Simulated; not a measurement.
# Cu3O2: properties of a relaxed candidate, part 4 of 4

The task, for Cu3O2: compute bands, density of states and charges, tighten the relaxation, test it by its phonons and see how the gap depends on the functional.

DFT PBE, scalar-relativistic, plane waves, PAW. The steps go on from the part before.

### 6 The same geometry with LDA

File input.yaml:

```yaml
crystal:
  lattice:
    - [-2.0334859244, 2.0334859244, 3.6697445301]
    - [2.0334859244, -2.0334859244, 3.6697445301]
    - [2.0334859244, 2.0334859244, -3.6697445301]
  atoms:
    - { symbol: Cu, position: [0.25, 0.75, 0.5] }
    - { symbol: Cu, position: [0.75, 0.25, 0.5] }
    - { symbol: Cu, position: [0.0, 0.0, 0.0] }
    - { symbol: O, position: [0.0, 0.5, 0.5] }
    - { symbol: O, position: [0.5, 0.0, 0.5] }
basis:
  ecutwfc: 420
kpoints:
  mp_grid: { grid: [14, 14, 14] }
  band_path:
    path:
      - [[0.0, 0.0, 0.0], [0.0, 0.0, 0.5], [0.25, 0.25, 0.25], [0.0, 0.5, 0.0], [0.0, 0.0, 0.0], [0.5, 0.5, -0.5], [0.32676278, 0.67323722, -0.32676278]]
      - [[-0.32676278, 0.32676278, 0.32676278], [0.0, 0.0, 0.0]]
      - [[0.0, 0.0, 0.5], [-0.15352556, 0.15352556, 0.5]]
      - [[0.5, 0.5, -0.15352556], [0.5, 0.5, -0.5]]
    npoints: 14
hamiltonian:
  xc: lda
scf:
  occupations: { method: gaussian, width: 0.1 }
  n_extra_bands: 12
output:
  forces: true
  stress: true
  eigenvalues: true
  populations: true
  dos: { projected: true, de: 0.02, nscf_kmesh: { grid: [17, 17, 17] } }
  bader: true
  write_density: true
  write_potential: true
  elf: true
  volumetric_format: npy
```

On the command line:

```sh
$ dft run input.yaml --threads 1 --pin off --max-ram 2560MiB --backend cpu --events-out ev --progress --plain --runs-dir out
```

What it wrote:

```text
Warning: RAYON_NUM_THREADS=1 ignored (pool sized by the plan → 1); use --threads N
scf.n_extra_bands = 12 over 35 filled bands (N_el = 69.0): the run solves 47 bands
Engine: dft, x86_64-unknown-linux-gnu
Pseudopotentials: kind: paw
Pseudopotential: Cu, paw, valence charge 19, recommended cutoff 420 eV (normal), Cu.paw
Pseudopotential: O, paw, valence charge 6, recommended cutoff 420 eV (normal), O.paw
Functional definition: SPW92
  exchange = slater_x
  correlation = pw_c
Crystal: 5 atoms, lattice volume = 60.699 Å³
Basis set: ecut = 420 eV, 1201 PW (Γ)
Bands: 47, of which v1, the nominal top of the filled ones, is band 35 counted from 1 (34 counted from 0)
Symmetry: 16 space group operations
Space group: I4/mmm (ITA 139), of the structure as read, at distance tolerance 3.9e-5 Å
k-points: 244 of 2744
Non-local potential: Cu, projectors of the file, l = 0: 3, l = 1: 2, l = 2: 3, l = 3: 1
Non-local potential: O, projectors of the file, l = 0: 2, l = 1: 2, l = 2: 1
PAW form: soft (Blöchl's): semilocal exchange-correlation on the pseudo side does not see the compensation charge
PAW frozen core: Cu, regenerated for the run's functional, and the local potential with it (the file was generated under x = pbe(κ = 0.804, μ = 0.2195149727645171), c = pbe(β = 0.06672455060314922))
PAW frozen core: O, regenerated for the run's functional, and the local potential with it (the file was generated under x = pbe(κ = 0.804, μ = 0.2195149727645171), c = pbe(β = 0.06672455060314922))
PAW one-centre angular grid: Cu, 590 points (default); XC on 64 Gauss nodes
PAW one-centre angular grid: O, 110 points (default); XC on 64 Gauss nodes
Initial density: superposition of atomic densities (neutral atoms: chi_scale 0, normalization atom), corrected by the library's trained network
Initial wavefunctions: pseudopotential atomic-orbital guess
Functional: x = slater, c = lda
SCF iter   1: F=—  HF=-20774.086100 eV  |F-HF|=—  |Δ(HF+E_count)|=         —  Δρ=2.36e-2  dr2=2.01e-1  ethr=1.77e-3  ⟨swp⟩=5.2  Hψ=43693  notcnv=0  defer=302
preconditioner: auto → LDOS  [metal: Δε(μ)=0.011 eV  Ē_g=13.798 eV  σ=0.100 eV  W_gap=0.06  n_scr=22 (ndim 8)  ℏωp=32.0 eV  f_vac=0.090  D(μ)=2.22/eV (n_scr^D=14)  β→1.0]
SCF iter   2: F=—  HF=-20774.323098 eV  |F-HF|=—  |Δ(HF+E_count)|=   2.37e-1  Δρ=5.29e-2  dr2=9.65e-1  ethr=2.92e-4  ⟨swp⟩=2.1  Hψ=23318  notcnv=0  defer=1589  recentre
SCF iter   3: F=—  HF=-20774.036670 eV  |F-HF|=—  |Δ(HF+E_count)|=   2.86e-1  Δρ=5.66e-3  dr2=1.19e-2  ethr=2.92e-4  ⟨swp⟩=2.1  Hψ=19777  notcnv=0  defer=1589
SCF iter   4: F=—  HF=-20774.033840 eV  |F-HF|=—  |Δ(HF+E_count)|=   2.83e-3  Δρ=7.52e-4  dr2=1.61e-4  ethr=1.72e-5  ⟨swp⟩=2.6  Hψ=18471  notcnv=0  defer=1573
SCF iter   5: F=—  HF=-20774.033817 eV  |F-HF|=—  |Δ(HF+E_count)|=   2.25e-5  Δρ=4.08e-4  dr2=6.93e-5  ethr=2.34e-7  ⟨swp⟩=2.0  Hψ=18103  notcnv=0  defer=1573
SCF iter   6: F=—  HF=-20774.033813 eV  |F-HF|=—  |Δ(HF+E_count)|=   3.92e-6  Δρ=2.29e-4  dr2=2.31e-5  ethr=1.00e-7  ⟨swp⟩=1.0  Hψ=9879  notcnv=0  defer=1573
SCF iter   7: F=—  HF=-20774.033811 eV  |F-HF|=—  |Δ(HF+E_count)|=   1.85e-6  Δρ=9.97e-5  dr2=4.67e-6  ethr=3.34e-8  ⟨swp⟩=1.0  Hψ=9879  notcnv=0  defer=1573
SCF iter   8: F=-20774.033811 eV  HF=-20774.033811 eV  |F-HF|=2.38e-8  |Δ(HF+E_count)|=   4.93e-7  Δρ=8.66e-6  dr2=2.80e-8  ethr=1.45e-10  ⟨swp⟩=11.7  Hψ=82735  notcnv=0
SCF 1 converged in 8 iterations: F = -20774.033811 eV  dr2 = 2.80e-8
NSCF: frozen V_eff on 130 k-points
NSCF: frozen V_eff on 405 k-points
SCF converged after 8 iterations
Free energy (F): -20774.033811 eV
Harris-Foulkes:  -20774.033811 eV  (|F-HF|=2.38e-8)
Internal energy: -20774.022771 eV  (E = F + TS)
E sigma→0 (E₀):  -20774.028291 eV
Entropy (-TS):   -0.011040 eV (-2.208 meV/atom)
Fermi energy:    9.953125 eV
--- Per-component energies (eV) ---
  E_band       = -1419.264720
  E_kinetic    = 1239.275816
  E_local      = -15327.508580  (includes V_loc(G=0)·N_el)
  E_nonlocal   = 1290.114199
  E_hartree    = 6668.598047
  E_xc         = -406.196452
  E_vxc        = -525.143156  (∫ρ·V_xc dr)
  E_paw        = -5076.172717  (= ΣΔE_a)
  E_vpaw       = -1433.206350  (= ΣTr[D̂ρ^β])
  E_aug_tail   = 0.005391  (compensation charges beyond the density's cutoff)
  E_ewald      = -9163.681298
  E_core_change = 1.542823  (= ΣΔE_core)
  E_smearing   = -0.011040  (= −TS)
  E_closure    = -0.000000  (closes the sum)
  Σ components = -20774.033811   (vs F -20774.033811, Δ=0.00e0)
--- Forces (eV/Å), atoms counted from 1 ---
  atom   1  Cu     0.00000000     0.00000000     0.00000000
  atom   2  Cu     0.00000000     0.00000000     0.00000000
  atom   3  Cu    -0.00000000     0.00000000     0.00000000
  atom   4  O      0.00000000     0.00000000     0.00000000
  atom   5  O      0.00000000     0.00000000     0.00000000
  max |Σ_I F_I| component: 3.47e-18 eV/Å
--- Stress (GPa, compression-positive) ---
       -9.742143       0.000000       0.000000
        0.000000      -9.742143      -0.000000
        0.000000       0.000000     -17.581079
  P = ⅓ Tr σ = -12.3551 GPa (-123.551 kbar)
--- Band table (eV; the first three rows and the last of 244) ---
  k-point 0: bands = ["-101.6207", "-101.3650", "-101.3635", "-59.4572", "-59.4572", "-59.4209", "-59.3924", "-59.3860", "-59.0953", "-59.0953", "-59.0831", "-59.0831", "-8.8750", "-7.6062", "3.3110", "4.4007", "4.4007", "4.9655", "5.3144", "6.9085", "7.0290", "7.0290", "7.1359", "7.6459", "7.6459", "7.7415", "7.8259", "7.8364", "8.1009", "8.1009", "8.3547", "8.5151", "9.2315", "9.2315", "10.3236", "10.4400", "15.0732", "15.0732", "16.6468", "17.1753", "20.8431", "20.8909", "22.4138", "23.1033", "23.1033", "23.9546", "25.3105"]
  k-point 1: bands = ["-101.6207", "-101.3650", "-101.3635", "-59.4574", "-59.4572", "-59.4206", "-59.3923", "-59.3863", "-59.0953", "-59.0947", "-59.0837", "-59.0830", "-8.8479", "-7.6202", "3.2829", "4.3104", "4.4170", "4.9685", "5.3578", "6.8085", "7.0330", "7.0476", "7.1624", "7.3884", "7.4173", "7.8088", "7.9990", "8.0660", "8.0804", "8.0928", "8.4529", "8.4851", "9.2479", "9.2633", "10.2484", "10.5245", "14.5531", "15.2619", "16.7787", "17.7264", "20.9669", "20.9837", "22.2079", "22.5103", "22.9831", "24.3825", "25.1589"]
  k-point 2: bands = ["-101.6207", "-101.3648", "-101.3636", "-59.4579", "-59.4572", "-59.4197", "-59.3919", "-59.3871", "-59.0954", "-59.0928", "-59.0856", "-59.0829", "-8.7705", "-7.6591", "3.2043", "4.0696", "4.4495", "4.9771", "5.4340", "6.5109", "7.0363", "7.0969", "7.1602", "7.2398", "7.3150", "7.8451", "8.0180", "8.0751", "8.1248", "8.1828", "8.4092", "8.8120", "9.2930", "9.3805", "10.0852", "10.7478", "13.6337", "15.7363", "17.1433", "18.6682", "20.5998", "21.3654", "21.4730", "22.5212", "22.8142", "24.7578", "25.0348"]
  k-point 243: bands = ["-101.6207", "-101.3650", "-101.3635", "-59.4574", "-59.4574", "-59.4128", "-59.3945", "-59.3921", "-59.0950", "-59.0950", "-59.0832", "-59.0832", "-8.4620", "-7.9871", "2.2258", "4.9054", "4.9054", "5.9941", "6.0396", "6.5489", "6.5641", "6.5641", "6.7118", "6.7118", "7.2325", "7.5107", "7.7275", "8.0171", "8.2394", "8.2394", "8.2511", "8.5131", "8.6927", "9.7020", "9.7020", "13.1030", "14.6090", "16.1917", "16.1917", "17.2099", "19.1364", "23.3510", "23.3510", "23.6282", "25.3162", "25.7748", "25.7748"]
--- Löwdin populations: 5 sites ---
  site symbol       q [e]
     0     Cu     18.3525
     1     Cu     18.3525
     2     Cu     18.1486
     3      O      6.8871
     4      O      6.8871
  spilling = 0.005396 (of n_electrons = 69.000000)
--- Bader charges: 5 sites ---
  site symbol  charge [e]  shift [e]
     0     Cu      0.5990     0.0053
     1     Cu      0.5991     0.0053
     2     Cu      0.7829     0.0035
     3      O     -0.9905     0.0070
     4      O     -0.9905     0.0070
  estimated error of the sums over rays = 3.6e-4 e
```

Run time: 2.3 min. Hardware: 1 thread of Intel Xeon at 2.70GHz, shared host; peak memory 0.95 GiB.

Site by site:

```tsv
atom	Löwdin electrons	Bader charge (e)	Bader volume (Å³)
Cu1	18.35	+0.60	13.6
Cu2	18.35	+0.60	13.6
Cu3	18.15	+0.78	10.6
O4	6.89	-0.99	11.5
O5	6.89	-0.99	11.5
```

The Löwdin counts miss 0.37 of the 69 electrons, which the atomic orbitals do not span, so they are no charges.

bands.tsv at the labelled points (eV, zero at the Fermi level; the bands nearest the Fermi level):

| point | band 31 | band 32 | band 33 | band 34 | band 35 | band 36 | band 37 | band 38 |
| --- | --- | --- | --- | --- | --- | --- | --- | --- |
| Γ | -1.60 | -1.44 | -0.72 | -0.72 | 0.37 | 0.49 | 5.12 | 5.12 |
| X | -1.48 | -0.41 | -0.40 | -0.23 | 0.56 | 1.23 | 3.56 | 3.65 |
| P | -1.24 | -0.57 | -0.57 | -0.41 | 1.17 | 1.77 | 3.02 | 5.19 |
| N | -1.45 | -1.26 | -0.86 | -0.51 | -0.21 | 2.85 | 3.21 | 7.99 |
| Γ | -1.60 | -1.44 | -0.72 | -0.72 | 0.37 | 0.49 | 5.12 | 5.12 |
| M | -1.70 | -1.44 | -1.26 | -0.25 | -0.25 | 3.15 | 4.66 | 6.24 |
| S | -1.71 | -1.48 | -1.15 | -0.24 | -0.19 | 3.02 | 4.08 | 5.62 |
| S0 | -1.71 | -1.48 | -1.15 | -0.24 | -0.19 | 3.02 | 4.08 | 5.62 |
| Γ | -1.60 | -1.44 | -0.72 | -0.72 | 0.37 | 0.49 | 5.12 | 5.12 |
| X | -1.48 | -0.41 | -0.40 | -0.23 | 0.56 | 1.23 | 3.56 | 3.65 |
| R | -1.49 | -1.49 | -0.65 | -0.41 | 0.77 | 2.50 | 3.80 | 3.95 |
| G | -1.49 | -1.49 | -0.65 | -0.41 | 0.77 | 2.50 | 3.80 | 3.95 |
| M | -1.70 | -1.44 | -1.26 | -0.25 | -0.25 | 3.15 | 4.66 | 6.24 |

Counts of states by energy window (eV from the Fermi level), total and by projection:

```csv
from,to,total,Cu 4s,Cu 3d,O 2p
-7,-6,2.72,0.34,0.65,1.67
-6,-5,4.08,0.09,1.20,2.70
-5,-4,2.20,0.18,0.81,1.16
-4,-3,5.48,0.37,4.21,0.86
-3,-2,10.72,0.19,9.96,0.49
-2,-1,9.25,0.17,8.38,0.58
-1,0,5.65,0.21,3.18,2.13
0,1,0.98,0.04,0.48,0.39
1,2,0.70,0.15,0.16,0.14
2,3,1.32,0.40,0.20,0.25
3,4,1.66,0.55,0.18,0.32
4,5,0.58,0.25,0.04,0.08
5,6,1.06,0.44,0.03,0.08
```

Below -7 eV lie 29 or so more states.

The maps below are laid out on this run's own conventional cell (a, b, c = 4.067, 4.067, 7.339 Å).

Density in a lattice plane of the grid's cell (edges 4.07 and 7.34 Å, at 0.000 of the third edge), which holds Cu and O.

Ten even steps from '0' (0.02 e/Å³) to '9' (70.00 e/Å³):
```
31000000000001
00000000000000
00000000000000
00000013100000
00000049400000
00000013100000
00000000000000
00000000000000
00000000000000
00000001000000
00000000000000
00000000000000
00000000000000
00000013100000
00000049400000
00000013100000
00000000000000
00000000000000
31000000000001
94000001000004
```
Columns run along the first of these edges and rows up along the second, over one cell in 14 and 20 even steps from the bottom left corner. Atoms in the plane (fractional): Cu at (0.50, 0.25), Cu at (0.50, 0.75), Cu at (0.00, 0.00), O at (0.50, 0.00), O at (0.50, 0.50).

ELF in the same plane.

Ten even steps from '0' (0.01) to '9' (0.93):
```
64214777774124
22112456542112
11111111111111
11111246421111
11112379732111
00111246421110
00011111111100
00013466543100
00037887887300
00048962698400
00037887887300
00013456643100
00011111111100
00111246421110
11112379732111
11111246421111
11111111111111
22112456542112
64214777774124
97215852585127
```
Columns run along the first of these edges and rows up along the second, over one cell in 14 and 20 even steps from the bottom left corner. Atoms in the plane (fractional): Cu at (0.50, 0.25), Cu at (0.50, 0.75), Cu at (0.00, 0.00), O at (0.50, 0.00), O at (0.50, 0.50).

Both are smooth fields of the valence electrons: close to the nuclei they are not physical.

Maxima of ELF outside the ion cores: 0.87 beside O, off the lines to its neighbours, 0.6 Å from O; 0.81 in the shell around O, 0.6 Å from O.

### 7 Changing settings: hubbard.sites [{species: Cu, l: d, u_eff: 5.0}], hubbard.double_counting amf, preconditioner resta

File input.yaml:

```yaml
crystal:
  lattice:
    - [-2.0334859244, 2.0334859244, 3.6697445301]
    - [2.0334859244, -2.0334859244, 3.6697445301]
    - [2.0334859244, 2.0334859244, -3.6697445301]
  atoms:
    - { symbol: Cu, position: [0.25, 0.75, 0.5] }
    - { symbol: Cu, position: [0.75, 0.25, 0.5] }
    - { symbol: Cu, position: [0.0, 0.0, 0.0] }
    - { symbol: O, position: [0.0, 0.5, 0.5] }
    - { symbol: O, position: [0.5, 0.0, 0.5] }
basis:
  ecutwfc: 420
kpoints:
  mp_grid: { grid: [14, 14, 14] }
hamiltonian:
  xc: lda
  hubbard: { sites: [{ species: Cu, l: d, u_eff: 5.0 }], double_counting: amf }
scf:
  occupations: { method: gaussian, width: 0.1 }
  mixing: { preconditioner: resta }
output:
  forces: true
  eigenvalues: true
  stress: true
```

On the command line:

```sh
$ dft run input.yaml --threads 1 --pin off --max-ram 2560MiB --backend cpu --events-out ev --progress --plain --runs-dir out
```

What it wrote, shortened:

```text
Warning: RAYON_NUM_THREADS=1 ignored (pool sized by the plan → 1); use --threads N
Cu: projections on atomic orbitals take those of the free atom [Ne] 3s2 3p6 3d10 4s1, of charge +0.00 (hamiltonian.pseudopotentials.projection_atoms); the dataset's partial waves leave at most 2.0e-6 of an orbital's norm unspanned inside its sphere
[...]
  atom   2  Cu     0.00000000     0.00000000     0.00000000
  atom   3  Cu    -0.00000000     0.00000000     0.00000000
  atom   4  O      0.00000000     0.00000000     0.00000000
  atom   5  O      0.00000000     0.00000000     0.00000000
[...]
--- Stress (GPa, compression-positive) ---
      -10.157336       0.000000       0.000000
        0.000000     -10.157336      -0.000000
        0.000000       0.000000     -18.452642
  P = ⅓ Tr σ = -12.9224 GPa (-129.224 kbar)
--- Band table (eV; the first three rows and the last of 244) ---
[...]
Occupation matrices written to <dir>
```

It took 62 s on 1 thread of Intel Xeon at 2.70GHz, shared host; peak memory 1 GiB.

```tsv
run	ending	energy change	pressure (GPa)	gap (eV)	force (eV/Å)	cycles	time
step 6	converged	0	-12.4	0.00	0.00	8	2.3 min
variant	converged	-60.1 meV/atom (U changed: no physical gain or loss)	-12.9	0.00	0.00	11	62 s
```

The U term adds an energy of its own, so the shift says nothing about which run is better.

### 8 The levels side by side

```tsv
level	gap (eV)	pressure (GPa)	CPU time	against the first
PBE	0.00	0.0	2.3 min	× 1
LDA	0.00	-12.4	2.3 min	× 1
```

All at the geometry relaxed with the first.

### 9 What came out

The summary covers parts 1 to 4.

| quantity | value |
| --- | --- |
| gap | none (metal) |
| states at the Fermi level | 2.08 per eV per cell |
| Bader charges | Cu +0.61 to +0.81, O -1.02 e |
| gap (LDA) | none (metal) |
| states at the Fermi level (LDA) | 2.09 per eV per cell |
| Bader charges (LDA) | Cu +0.60 to +0.78, O -0.99 e |

It comes out metallic. Of the projected weight within 0.25 eV of the Fermi level, the largest part is Cu 3d (58 %) and O 2p (34 %). Charge transfer between the atoms is strong (Bader charges up to 1.0 e). All levels find a metal. At this fixed cell LDA gives -12.4 GPa, so it would relax to a smaller volume. The final runs have no spin polarisation, so no magnetic state was tried and one may lie lower.
